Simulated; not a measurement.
**TaN: response to strain**

Aim: deform TaN (equal xy, yz and zx engineering shear strains of +2 %) and compute stress, forces and field gradients with LAPW, PAW and all-electron datasets made for the crystal.

Program: an electronic-structure code. Level of theory: DFT PBEsol, scalar-relativistic. These are calculated values, not measurements.

### Step 1. Starting point

Symmetry: P6_3/mmc, No. 194, hexagonal system. Conventional cell: a = 3.048 Å, b = 3.048 Å, c = 4.918 Å, α = 90.00°, β = 90.00°, γ = 120.00°. Ta (site symmetry -3m) is surrounded by 6 N at 2.15 Å and 2 Ta at 2.46 Å. N (site symmetry -6m2) has 6 Ta at 2.15 Å in its first shell of neighbours.

As a file:

```
Ta N
1.0
     3.04800    0.00000    0.00000
    -1.52400    2.63965    0.00000
     0.00000    0.00000    4.91800
Ta N
2 2
Direct
  0.00000 0.00000 0.00000
  0.00000 0.00000 0.50000
  0.33333 0.66667 0.25000
  0.66667 0.33333 0.75000
```

Atoms are numbered in the order of the input: Ta1, Ta2, N3, N4.

### Step 2. After the deformation

Space group P6_3/mmc before, P-1 after.

### Step 3. Full-potential LAPW

File input.yaml:

```yaml
crystal:
  lattice:
    - [3.0480019786, 0.0304800198, 0.0304800198]
    - [-1.4976045179, 2.6244071343, 0.0111564616]
    - [0.04918, 0.04918, 4.918]
  atoms:
    - { symbol: Ta, position: [0.0, 0.0, 0.0] }
    - { symbol: Ta, position: [0.0, 0.0, 0.5] }
    - { symbol: "N", position: [0.3333333333, 0.6666666667, 0.25] }
    - { symbol: "N", position: [0.6666666667, 0.3333333333, 0.75] }
kpoints:
  mp_grid: { grid: [11, 11, 6] }
  band_path:
    path:
      - [0.0, 0.0, 0.0]
      - [0.0, -0.5, 0.0]
      - [0.0, 0.0, 0.5]
      - [0.0, 0.0, 0.0]
      - [-0.5, 0.0, 0.0]
      - [-0.5, 0.5, -0.5]
      - [0.0, 0.0, 0.0]
      - [-0.5, 0.0, -0.5]
      - [-0.5, 0.5, 0.0]
    npoints: 5
scf:
  occupations: { method: fermi_dirac, width: 0.01 }
hamiltonian:
  xc: pbesol
  pseudopotentials: { kind: all_electron, lapw: { basis_error: 0.001 } }
output:
  forces: true
  stress: true
  eigenvalues: true
```

Started as:

```bash
dft run input.yaml --threads 1 --pin off --max-ram 4096MiB --backend cpu --events-out ev --progress --plain --runs-dir out
```

What it wrote:

```text
LAPW: plane waves up to 10.110 Å⁻¹, error target 1.0e-3 eV per atom; small_component_spin mean_spin; N in spheres of 0.897 Å, 7 of its electrons in bands, Dirac shells []; Ta in spheres of 1.230 Å, 43 of its electrons in bands, Dirac shells []
Engine: dft
Pseudopotentials: kind: all_electron
Pseudopotential: Ta, LAPW, valence charge 43, Koelling and Harmon's equation, gaussian nucleus
Pseudopotential: N, LAPW, valence charge 7, Koelling and Harmon's equation, gaussian nucleus
Functional definition: PBEsol
  exchange = pbesol_x
  correlation = pbesol_c
Crystal: 4 atoms, lattice volume = 39.557 Å³
Basis set: ecut = 389.4418662884114 eV, 693 PW (Γ), exchange–correlation at level 2
Bands: 60, of which v1, the nominal top of the filled ones, is band 50 counted from 1 (49 counted from 0)
Symmetry: 2 space group operations
Space group: P-1 (ITA 2), of the structure as read, at distance tolerance 3.4e-5 Å
k-points: 364 of 726
Non-local potential: Ta, projectors of the file, none
Non-local potential: N, projectors of the file, none
Initial density: superposition of atomic densities (chi_scale 0.1, normalization cell, long waves kept (reshape's long-wave potential 0.00 eV rms))
Initial wavefunctions: plane waves of lowest kinetic energy (no species holds an atomic orbital)
Functional: x = pbesol(κ = 0.804, μ = 0.12345679012345678), c = pbesol(β = 0.046)
iter 1 solved again at ethr=7.24e-3 eV; its pass at ethr=1.00e-1 eV (dr2=7.24e0 eV) is discarded
SCF iter   1: F=—  HF=-851861.079236 eV  |F-HF|=—  |Δ(HF+E_count)|=         —  Δρ=1.28e-1  dr2=7.23e0  ethr=7.24e-3  ⟨swp⟩=2.0  Hψ=139536  notcnv=0
preconditioner: auto → Kerker (q_TF=auto, 3.184 Å⁻¹)  [metal: Δε(μ)=0.002 eV  Ē_g=23.574 eV  σ=0.010 eV  W_gap=0.06  n_scr=22 (ndim 8)  ℏωp=45.7 eV  f_vac=0.000  D(μ)=1.94/eV (n_scr^D=22)]
iter 2 solved again at ethr=5.21e-4 eV; its pass at ethr=7.23e-3 eV (dr2=5.21e-1 eV) is discarded
SCF iter   2: F=—  HF=-851858.230167 eV  |F-HF|=—  |Δ(HF+E_count)|=    2.85e0  Δρ=3.51e-2  dr2=5.21e-1  ethr=5.21e-4  ⟨swp⟩=2.0  Hψ=110913  notcnv=0
SCF iter   3: F=—  HF=-851858.138261 eV  |F-HF|=—  |Δ(HF+E_count)|=         —  Δρ=3.33e-2  dr2=5.32e-1  ethr=5.21e-4  ⟨swp⟩=2.0  Hψ=69160  notcnv=0
the basis was enlarged: its passes take 911.5 KiB over the memory plan, 1 of 1 planned eigensolver slots
SCF iter   4: F=—  HF=-851858.144084 eV  |F-HF|=—  |Δ(HF+E_count)|=   5.82e-3  Δρ=1.56e-2  dr2=1.18e-1  ethr=5.21e-4  ⟨swp⟩=2.0  Hψ=65887  notcnv=0
SCF iter   5: F=—  HF=-851858.018930 eV  |F-HF|=—  |Δ(HF+E_count)|=   1.25e-1  Δρ=3.94e-3  dr2=4.58e-3  ethr=1.18e-4  ⟨swp⟩=2.0  Hψ=69160  notcnv=0
SCF iter   6: F=—  HF=-851858.016831 eV  |F-HF|=—  |Δ(HF+E_count)|=   2.10e-3  Δρ=1.18e-3  dr2=3.99e-4  ethr=4.58e-6  ⟨swp⟩=2.0  Hψ=69152  notcnv=0
SCF iter   7: F=—  HF=-851858.016846 eV  |F-HF|=—  |Δ(HF+E_count)|=   1.55e-5  Δρ=4.03e-4  dr2=5.00e-5  ethr=3.99e-7  ⟨swp⟩=2.0  Hψ=65549  notcnv=0
SCF iter   8: F=—  HF=-851858.016871 eV  |F-HF|=—  |Δ(HF+E_count)|=   2.50e-5  Δρ=1.54e-4  dr2=1.94e-5  ethr=5.00e-8  ⟨swp⟩=2.0  Hψ=65549  notcnv=0
SCF iter   9: F=—  HF=-851858.016846 eV  |F-HF|=—  |Δ(HF+E_count)|=   2.52e-5  Δρ=6.97e-5  dr2=2.75e-6  ethr=1.94e-8  ⟨swp⟩=2.0  Hψ=65553  notcnv=0
SCF iter  10: F=—  HF=-851858.016846 eV  |F-HF|=—  |Δ(HF+E_count)|=   3.72e-7  Δρ=2.96e-5  dr2=4.01e-7  ethr=2.75e-9  ⟨swp⟩=2.0  Hψ=65549  notcnv=0
SCF iter  11: F=-851858.016846 eV  HF=-851858.016846 eV  |F-HF|=2.91e-8  |Δ(HF+E_count)|=   1.41e-7  Δρ=1.49e-5  dr2=8.84e-8  ethr=4.01e-10  ⟨swp⟩=2.0  Hψ=65549  notcnv=0
SCF 1 converged in 11 iterations: F = -851858.016846 eV  dr2 = 8.84e-8
NSCF: frozen V_eff on 41 k-points
SCF converged after 11 iterations
Free energy (F): -851858.016846 eV
Harris-Foulkes:  -851858.016846 eV  (|F-HF|=2.91e-8)
Internal energy: -851858.016418 eV  (E = F + TS)
E sigma→0 (E₀):  -851858.016632 eV
Entropy (-TS):   -0.000428 eV (-0.107 meV/atom)
Fermi energy:    28.443145 eV
--- Per-component energies (eV) ---
  E_band       = -9182.246052
  E_kinetic    = 950503.037781
  E_xc         = -17367.390789
  E_electrostatic = -1784993.663410  (all electrons and nuclei)
  E_smearing   = -0.000428  (= −TS)
  E_closure    = 0.000000  (closes the sum)
  E_atoms      = -851817.803311  (free atoms, spherical and without spin; not in F)
  Σ components = -851858.016846   (vs F -851858.016846, Δ=0.00e0)
  Basis errors (estimates in eV, not in F): energy 3.4e-4 per atom: plane waves 3.0e-4 (1.7e-4 summed), levels above the bands 0.0e0, relativity 3.7e-8, radial functions 3.9e-5, core shells 1.4e-6; eigenvalues (radial functions only) 2.7e-6; not estimated: angular momenta, meshes, grids; target (lapw.basis_error) 1.0e-3; muffin-tin radii N 0.897 Å, Ta 1.230 Å
--- Forces (eV/Å), atoms counted from 1 ---
  atom   1  Ta     0.00000000     0.00000000     0.00000000
  atom   2  Ta     0.00000000     0.00000000     0.00000000
  atom   3  N      0.32536590    -0.00253051    -0.02642366
  atom   4  N     -0.32536590     0.00253051     0.02642366
  max |Σ_I F_I| component: 0.00e0 eV/Å
--- Stress (GPa, compression-positive) ---
       21.472204      -3.511135      -4.855124
       -3.511135      21.268007      -4.857960
       -4.855124      -4.857960     102.142379
  P = ⅓ Tr σ = 48.2942 GPa (482.942 kbar)
--- Band table (eV; the first three rows and the last of 364) ---
  k-point 0: bands = ["-367.0587", "-367.0566", "-367.0549", "-367.0538", "-367.0194", "-367.0158", "-348.1785", "-348.1785", "-188.8464", "-188.8418", "-188.8418", "-188.8399", "-188.8176", "-188.8155", "-188.8144", "-188.8095", "-188.7878", "-188.7843", "-40.4198", "-40.1148", "-8.7117", "-6.8504", "-6.8211", "-6.4721", "-6.4420", "-5.6661", "7.8953", "8.0063", "8.0097", "8.0126", "8.0313", "8.0435", "8.0446", "8.0809", "8.0820", "8.0875", "8.0929", "8.1665", "8.1680", "8.1883", "9.5367", "13.0697", "18.3054", "20.4919", "20.6299", "23.1722", "24.7629", "24.9252", "24.9369", "26.4612", "26.6784", "27.6098", "27.9846", "31.2779", "32.7367", "33.4400", "33.4873", "35.0465", "36.0136", "36.1168"]
  k-point 1: bands = ["-367.0587", "-367.0566", "-367.0549", "-367.0538", "-367.0194", "-367.0158", "-348.1785", "-348.1785", "-188.8464", "-188.8418", "-188.8418", "-188.8399", "-188.8176", "-188.8155", "-188.8144", "-188.8095", "-188.7878", "-188.7843", "-40.3999", "-40.1358", "-8.5356", "-6.8259", "-6.7966", "-6.4982", "-6.4681", "-5.9069", "7.9062", "8.0071", "8.0120", "8.0151", "8.0353", "8.0500", "8.0509", "8.0766", "8.0775", "8.0876", "8.0925", "8.1566", "8.1580", "8.1700", "9.7433", "12.7286", "18.7476", "20.6711", "20.8114", "23.1391", "24.1646", "24.3089", "25.0157", "26.6978", "26.9140", "28.2550", "28.5953", "31.7054", "32.5295", "32.8639", "32.9046", "34.5155", "35.5469", "35.6873"]
  k-point 2: bands = ["-367.0587", "-367.0566", "-367.0549", "-367.0538", "-367.0194", "-367.0158", "-348.1785", "-348.1785", "-188.8464", "-188.8418", "-188.8418", "-188.8399", "-188.8176", "-188.8155", "-188.8144", "-188.8095", "-188.7878", "-188.7843", "-40.3452", "-40.1926", "-8.0385", "-6.7598", "-6.7291", "-6.5688", "-6.5394", "-6.5285", "7.9348", "7.9926", "8.0268", "8.0294", "8.0490", "8.0640", "8.0649", "8.0693", "8.0698", "8.0878", "8.0921", "8.1253", "8.1313", "8.1322", "10.3011", "11.9548", "19.8109", "21.1917", "21.3379", "22.3721", "23.0543", "23.2061", "26.2459", "27.3729", "27.5869", "28.9435", "29.2192", "31.0090", "32.0152", "32.3016", "32.9259", "33.9370", "34.4937", "34.5806"]
  k-point 363: bands = ["-367.0587", "-367.0566", "-367.0549", "-367.0538", "-367.0194", "-367.0158", "-348.1785", "-348.1785", "-188.8464", "-188.8418", "-188.8418", "-188.8399", "-188.8176", "-188.8155", "-188.8144", "-188.8095", "-188.7878", "-188.7843", "-40.3512", "-40.0915", "-8.3277", "-7.6278", "-7.1411", "-7.0168", "-6.6472", "-5.8118", "7.9533", "8.0056", "8.0243", "8.0347", "8.0461", "8.0498", "8.0569", "8.0596", "8.0664", "8.0704", "8.0897", "8.1366", "8.1541", "8.1865", "11.0069", "12.5412", "18.8037", "20.4253", "20.6420", "22.2875", "22.7798", "23.2853", "24.8213", "28.4667", "29.4915", "30.7368", "31.8534", "32.8171", "33.1818", "34.1693", "34.7537", "36.4839", "36.6203", "38.8333"]
```

Run time: 8.5 min. Hardware: 1 thread of AMD EPYC 7R43 (Zen 3), shared host; peak memory 2.6 GiB.

This run gives: pressure 48.29 GPa; no gap; largest force 0.326 eV/Å.

### Step 4. PAW on the default files

File input.yaml:

```yaml
crystal:
  lattice:
    - [3.0480019786, 0.0304800198, 0.0304800198]
    - [-1.4976045179, 2.6244071343, 0.0111564616]
    - [0.04918, 0.04918, 4.918]
  atoms:
    - { symbol: Ta, position: [0.0, 0.0, 0.0] }
    - { symbol: Ta, position: [0.0, 0.0, 0.5] }
    - { symbol: "N", position: [0.3333333333, 0.6666666667, 0.25] }
    - { symbol: "N", position: [0.6666666667, 0.3333333333, 0.75] }
kpoints:
  mp_grid: { grid: [11, 11, 6] }
scf:
  occupations: { method: fermi_dirac, width: 0.01 }
hamiltonian:
  xc: pbesol
  pseudopotentials: { kind: paw }
output:
  forces: true
  stress: true
  eigenvalues: true
  efg: { contact_densities: true }
```

Started as:

```bash
dft run input.yaml --threads 1 --pin off --max-ram 4096MiB --backend cpu --events-out ev --progress --plain --runs-dir out
```

What it wrote:

```text
Ta: output.efg is read without spin–orbit coupling, which moves field gradients at and beside such atoms by some per cent and up to a factor of two; PAW files take it under magnetization.noncollinear and magnetization.spin_orbit
[... 1 set-up line as earlier in the session ...]
Pseudopotentials: kind: paw
Pseudopotential: Ta, paw, valence charge 13, recommended cutoff 420 eV (normal)
Pseudopotential: N, paw, valence charge 5, recommended cutoff 420 eV (normal)
[... 3 set-up lines as earlier in the session ...]
Crystal: 4 atoms, lattice volume = 39.557 Å³
Basis set: ecut = 420 eV, 759 PW (Γ), exchange–correlation on 48×48×72 points (8 copies of the dense FFT grid, shifted against one another)
Bands: 22, of which v1, the nominal top of the filled ones, is band 18 counted from 1 (17 counted from 0)
[... 2 set-up lines as earlier in the session ...]
k-points: 364 of 726
Non-local potential: Ta, projectors of the file, l = 0: 3, l = 1: 2, l = 2: 2, l = 3: 1
Non-local potential: N, projectors of the file, l = 0: 2, l = 1: 2, l = 2: 1
PAW form: soft (Blöchl's): semilocal exchange-correlation on the pseudo side does not see the compensation charge
PAW frozen core: Ta, regenerated for the run's functional, and the local potential with it (the file was generated under x = pbe(κ = 0.804, μ = 0.2195149727645171), c = pbe(β = 0.06672455060314922))
PAW frozen core: N, regenerated for the run's functional, and the local potential with it (the file was generated under x = pbe(κ = 0.804, μ = 0.2195149727645171), c = pbe(β = 0.06672455060314922))
PAW one-centre angular grid: Ta, 590 points (default); XC on 64 Gauss nodes
PAW one-centre angular grid: N, 110 points (default); XC on 64 Gauss nodes
Initial density: superposition of atomic densities (neutral atoms: chi_scale 0, normalization atom), corrected by the library's trained network
Initial wavefunctions: pseudopotential atomic-orbital guess
[... 1 set-up line as earlier in the session ...]
SCF iter   1: F=—  HF=-20372.019318 eV  |F-HF|=—  |Δ(HF+E_count)|=         —  Δρ=2.05e-2  dr2=9.82e-2  ethr=1.77e-3  ⟨swp⟩=6.0  Hψ=37857  notcnv=0
preconditioner: auto → Kerker (q_TF=auto, 2.686 Å⁻¹)  [metal: Δε(μ)=0.003 eV  Ē_g=9.925 eV  σ=0.010 eV  W_gap=0.07  n_scr=14 (ndim 8)  ℏωp=26.4 eV  f_vac=0.000  D(μ)=1.33/eV (n_scr^D=8)]
SCF iter   2: F=—  HF=-20371.996409 eV  |F-HF|=—  |Δ(HF+E_count)|=   2.29e-2  Δρ=9.08e-3  dr2=1.50e-2  ethr=2.73e-4  ⟨swp⟩=2.0  Hψ=12399  notcnv=0  defer=19
SCF iter   3: F=—  HF=-20371.992596 eV  |F-HF|=—  |Δ(HF+E_count)|=   3.81e-3  Δρ=3.27e-3  dr2=2.04e-3  ethr=4.18e-5  ⟨swp⟩=2.0  Hψ=9376  notcnv=0  defer=36
SCF iter   4: F=—  HF=-20371.992114 eV  |F-HF|=—  |Δ(HF+E_count)|=   4.83e-4  Δρ=2.96e-4  dr2=1.43e-5  ethr=5.66e-6  ⟨swp⟩=2.8  Hψ=15154  notcnv=0  defer=36
SCF iter   5: F=—  HF=-20371.992135 eV  |F-HF|=—  |Δ(HF+E_count)|=   2.12e-5  Δρ=5.86e-5  dr2=1.19e-6  ethr=3.98e-8  ⟨swp⟩=2.0  Hψ=11600  notcnv=0  defer=36
SCF iter   6: F=-20371.992134 eV  HF=-20371.992134 eV  |F-HF|=1.61e-8  |Δ(HF+E_count)|=   2.51e-7  Δρ=1.12e-5  dr2=5.03e-8  ethr=2.78e-10  ⟨swp⟩=5.7  Hψ=31464  notcnv=0
SCF 1 converged in 6 iterations: F = -20371.992134 eV  dr2 = 5.03e-8
SCF converged after 6 iterations
Free energy (F): -20371.992134 eV
Harris-Foulkes:  -20371.992134 eV  (|F-HF|=1.61e-8)
Internal energy: -20371.991713 eV  (E = F + TS)
E sigma→0 (E₀):  -20371.991924 eV
Entropy (-TS):   -0.000421 eV (-0.105 meV/atom)
Fermi energy:    22.774338 eV
--- Per-component energies (eV) ---
  E_band       = -38.060082
  E_kinetic    = 1019.977400
  E_local      = -1153.417261  (includes V_loc(G=0)·N_el)
  E_nonlocal   = 130.820649
  E_hartree    = 404.466287
  E_xc         = -561.223652
  E_vxc        = -570.363614  (∫ρ·V_xc dr)
  E_paw        = -16794.365245  (= ΣΔE_a)
  E_vpaw       = -274.012912  (= ΣTr[D̂ρ^β])
  E_aug_tail   = 0.000559  (compensation charges beyond the density's cutoff)
  E_ewald      = -3418.733941
  E_core_change = 0.483491  (= ΣΔE_core)
  E_smearing   = -0.000421  (= −TS)
  E_closure    = 0.000000  (closes the sum)
  Σ components = -20371.992134   (vs F -20371.992134, Δ=0.00e0)
--- Forces (eV/Å), atoms counted from 1 ---
  atom   1  Ta     0.00000000     0.00000000     0.00000000
  atom   2  Ta     0.00000000     0.00000000     0.00000000
  atom   3  N      0.32969391    -0.00239468    -0.02691955
  atom   4  N     -0.32969391     0.00239468     0.02691955
  max |Σ_I F_I| component: 0.00e0 eV/Å
--- Stress (GPa, compression-positive) ---
       21.949087      -3.541585      -4.900005
       -3.541585      21.737056      -4.905324
       -4.900006      -4.905325     103.019596
  P = ⅓ Tr σ = 48.9019 GPa (489.019 kbar)
--- PAW observables at the nuclei: V_zz in 10²¹ V/m², potentials from the cell's mean, atoms counted from 1 ---
  atom   1  Ta V_zz =   -19.938380   η = 0.4209   by run symmetry: allowed
            electrostatic potential = -14504.553960 V   contact ρ = 8144148.437233 e/Å³
  atom   2  Ta V_zz =   -21.511658   η = 0.7191   by run symmetry: allowed
            electrostatic potential = -14504.555108 V   contact ρ = 8144148.510857 e/Å³
  atom   3  N  V_zz =    +0.880405   η = 0.1259   by run symmetry: allowed
            electrostatic potential = -531.743151 V   contact ρ = 1403.741218 e/Å³
  atom   4  N  V_zz =    +0.880405   η = 0.1259   by run symmetry: allowed
            electrostatic potential = -531.743151 V   contact ρ = 1403.741218 e/Å³
--- Band table (eV; the first three rows and the last of 364) ---
  k-point 0: bands = ["-46.0205", "-45.7137", "-14.3336", "-12.4691", "-12.4393", "-12.0915", "-12.0610", "-11.2672", "3.8638", "7.2979", "12.6316", "14.8134", "14.9517", "17.4971", "19.0687", "19.2306", "19.2440", "20.7937", "21.0112", "21.9468", "22.3226", "25.6008"]
  k-point 1: bands = ["-46.0003", "-45.7346", "-14.1582", "-12.4450", "-12.4151", "-12.1178", "-12.0873", "-11.5126", "4.0649", "6.9677", "13.0684", "14.9910", "15.1317", "17.4604", "18.4725", "18.6170", "19.3261", "21.0300", "21.2466", "22.5893", "22.9308", "26.0295"]
  k-point 2: bands = ["-45.9449", "-45.7915", "-13.6621", "-12.3795", "-12.3484", "-12.1888", "-12.1589", "-12.1434", "4.6081", "6.2162", "14.1247", "15.5081", "15.6545", "16.6866", "17.3646", "17.5167", "20.5639", "21.7047", "21.9191", "23.2762", "23.5528", "25.3422"]
  k-point 363: bands = ["-45.9510", "-45.6900", "-13.9451", "-13.2533", "-12.7620", "-12.6367", "-12.2662", "-11.4185", "5.3051", "6.7961", "13.1203", "14.7457", "14.9604", "16.6048", "17.0932", "17.6017", "19.1409", "22.7983", "23.8238", "25.0729", "26.1935", "27.1610"]
```

It took 20 s on 1 thread of AMD EPYC 7R43 (Zen 3), shared host; peak memory 0.6 GiB.

Read from it: pressure 48.90 GPa; no gap; largest force 0.331 eV/Å; Vzz Ta1 -19.94 (η = 0.42), Ta2 -21.51 (η = 0.72), N3 0.88 (η = 0.13) (10²¹ V/m²).

(Part 1 of 2 ends here.)
